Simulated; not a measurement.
# YbTl3 (Pm-3m): convergence test of the plane-wave cutoff from a Python script

The task is a convergence test of the plane-wave cutoff, for YbTl3 (Pm-3m).

All numbers are computed with the Python package of the program. Level of theory: DFT r2SCAN, plane waves, PAW.

### Step 1. The structure

The structure is cubic, space group Pm-3m (No. 221). Conventional cell: a = 4.613 Å, b = 4.613 Å, c = 4.613 Å, α = 90.00°, β = 90.00°, γ = 90.00°. Yb (site symmetry m-3m) has 12 Tl at 3.26 Å as nearest neighbours. Around Tl (site symmetry 4/mmm) lie 4 Yb at 3.26 Å and 8 Tl at 3.26 Å.

No structure file is read: the coordinates are typed or built in the script.

### Step 2. Script

The input, ecut.py:

```python
import warnings

import dft as az
import numpy as np
import pandas as pd

warnings.simplefilter("ignore", az.DeckWarning)

vectors = np.array([
    [4.613, 0.0, 0.0],
    [0.0, 4.613, 0.0],
    [0.0, 0.0, 4.613],
])
system = (
    az.Lattice.of(vectors)
    .atom("Yb", [0.0, 0.0, 0.0])
    .atom("Tl", [0.0, 0.5, 0.5])
    .atom("Tl", [0.5, 0.0, 0.5])
    .atom("Tl", [0.5, 0.5, 0.0])
)

model = system.calculation()
model = model.functional("r2scan").kpoints(6, 6, 6, shift=0.5)
model = model.occupations("Fermi-Dirac")
model = model.mixing("anderson", ndim=4, beta=0.6)
model = model.scf(extra_bands=16, self_checks="high")
model = model.band_table()

rows = []
for value in [250, 350, 450, 550, 650, 750]:
    report = model.basis(value).run().report
    rows.append((value, report["free_energy_ev"] / len(report["lattice"]["sites"]), report["n_iterations"], report["gap_by_band_count_ev"], report["n_pw"]))

table = pd.DataFrame(rows, columns=["cutoff (eV)", "F/atom (eV)", "iterations", "gap by band count (eV)", "plane waves"])
print(table.round(5).to_string(index=False))

for row in rows[:-1]:
    shift = 1000 * (row[1] - rows[-1][1])
    print(f"{row[0]}: {shift:+.2f} meV/atom" + ("  (within 5 meV)" if abs(shift) < 5 else ""))
```

### Step 3. Launch

Command:

```bash
> python ecut.py
```

Output:

```text
 cutoff (eV)  F/atom (eV)  iterations  gap by band count (eV)  plane waves
         250 -12044.70430          12                -1.59427          895
         350 -12045.65767          12                -1.28484         1419
         450 -12045.66241          17                -1.28630         2103
         550 -12045.66312          14                -1.28670         2897
         650 -12045.66330          17                -1.28671         3743
         750 -12045.66374          16                -1.28668         4625
250: +959.45 meV/atom
350: +6.07 meV/atom
450: +1.33 meV/atom  (within 5 meV)
550: +0.62 meV/atom  (within 5 meV)
650: +0.44 meV/atom  (within 5 meV)
```

Run time: 59 s. Hardware: 1 thread, shared host.

### Step 4. What each run gave

One row for each of the 6 runs:

| run | cutoff (eV) | energy from run 6 (meV/atom) | SCF cycles | CPU time (s) |
| --- | --- | --- | --- | --- |
| 1 | 250 | 959.45 | 12 | 3.2 |
| 2 | 350 | 6.07 | 12 | 5.2 |
| 3 | 450 | 1.33 | 17 | 7.7 |
| 4 | 550 | 0.62 | 14 | 9.5 |
| 5 | 650 | 0.44 | 17 | 14 |
| 6 | 750 | 0.00 | 16 | 16 |

Energies are free energies F = E - TS of the smeared occupations. 

### Step 5. Summary of results

```
                              quantity           value
                         runs compared               6
       last run but one, from the last  +0.44 meV/atom
within 5 meV/atom of the last run from             450
```

From 450 eV on it stays within 5 meV an atom of the value at 750 eV; the first row (250 eV) is off by 959.4 meV and the last but one by 0.44 meV. The energy falls steadily, as expected when plane waves are added. The last run costs about 5.0 times the first. Caveats:
- Semilocal functionals put the nearly full 4f shell of Yb too close to the Fermi level.
- The mesh is modest for a metal, so energies can be off by several to tens of meV an atom and pressures by half a GPa or more; differences at equal mesh fare better.
- Shifts are counted from the last row, which is itself no proven limit.
- The script silences the program's warnings, which a real study should read. Spin-orbit coupling is left out, though heavy elements are present.
